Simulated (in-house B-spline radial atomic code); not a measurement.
# V: ionisation energy by several methods

Wanted: one ionisation energy, V to configuration [Ar] 3d4, up the ladder of functionals.

Method: scalar-relativistic (X2C), several functionals, spin-polarised, exact exchange averaged over the configuration; spherical all-electron atom at the radial basis limit. Code: in-house B-spline radial atomic code version 1.

## 1. Starting point

| Property | Result |
| --- | --- |
| element | vanadium (Z = 23) |
| charge | 0 |
| electrons | 23 |
| configuration | [Ar] 3d3 4s2 |
| nucleus | Fermi, rms radius 3.600 fm |

Outer shells as boxes (Hund's rule):

[Ar] 3d3 4s2
```
[Ar] core
3d [↑ ][↑ ][↑ ][  ][  ]
4s [↑↓]
```

Where spins are not typed, each open shell is filled with up spins first.

## 2. ωB97X, a range-separated hybrid

Input settings:

```ini
Z = 23
electrons = 23.0
configuration = [Ar] 3d3 4s2
hamiltonian = x2c
method = wb97x
spin_polarised = True
nucleus = fermi
rms_radius = 3.6002
mass_number = 51
atomic_mass = 50.943957664
speed_of_light = 137.035999084
exact_exchange = averaged over the configuration
```

Run with:

```console
> python run_scf.py task.json out
```

The settings of every run stand in task.json; they run in order.

## 3. B97-1, a global hybrid

The settings differ from step 2 so:

```diff
@@ -4,3 +4,3 @@
 hamiltonian = x2c
-method = wb97x
+method = b97_1
 spin_polarised = True
```

## 4. PBE0, a global hybrid

The settings differ from step 3 so:

```diff
@@ -4,3 +4,3 @@
 hamiltonian = x2c
-method = b97_1
+method = pbe0
 spin_polarised = True
```

## 5. BHandHLYP, a global hybrid

The settings differ from step 4 so:

```diff
@@ -4,3 +4,3 @@
 hamiltonian = x2c
-method = pbe0
+method = bhandhlyp
 spin_polarised = True
```

## 6. TPSSh, a global hybrid

The settings differ from step 5 so:

```diff
@@ -4,3 +4,3 @@
 hamiltonian = x2c
-method = bhandhlyp
+method = tpssh
 spin_polarised = True
```

The tabulated ionisation energy is 6.74619 ± 2.1e-05 eV (measured; NIST Atomic Spectra Database). What does each method give, and which comes nearest?

The runs gave:

| method | rung | total energy (hartree) | ΔSCF (eV) | −ε highest (eV) | ΔSCF less tabulated (eV) |
| --- | --- | --- | --- | --- | --- |
| B97-1 | global hybrid | -949.0996 | 6.312 | 4.851 (4s down) | -0.434 |
| PBE0 | global hybrid | -948.9740 | 5.908 | 4.898 (4s down) | -0.839 |
| BHandHLYP | global hybrid | -949.1688 | 6.237 | 5.484 (4s down) | -0.509 |
| TPSSh | global hybrid | -949.1770 | 5.747 | 4.504 (4s down) | -0.999 |
| ωB97X | range-separated hybrid | -949.1899 | 6.303 | 6.920 (4s down) | -0.443 |

**Reading.** Tables give 6.74619 ± 2.1e-05 eV (measured; NIST Atomic Spectra Database) for the ionisation energy. B97-1 misses by -0.434 eV, the least, and TPSSh by -0.999 eV (15 %), the most. Relativistic terms that these runs lack can be as large as the gaps between close methods, so the nearest may be so by luck. Open shells are averaged (over orientations, and over spins where the run is restricted), while tables refer to the lowest levels.

**Sources of the measured values.**

NIST Atomic Spectra Database reports: ionisation energy of V 6.74619 eV.

Time and hardware: 5 timed runs behind this needed 0.85 to 3.1 s of wall time each (median 1 s), on one thread (processor not recorded).
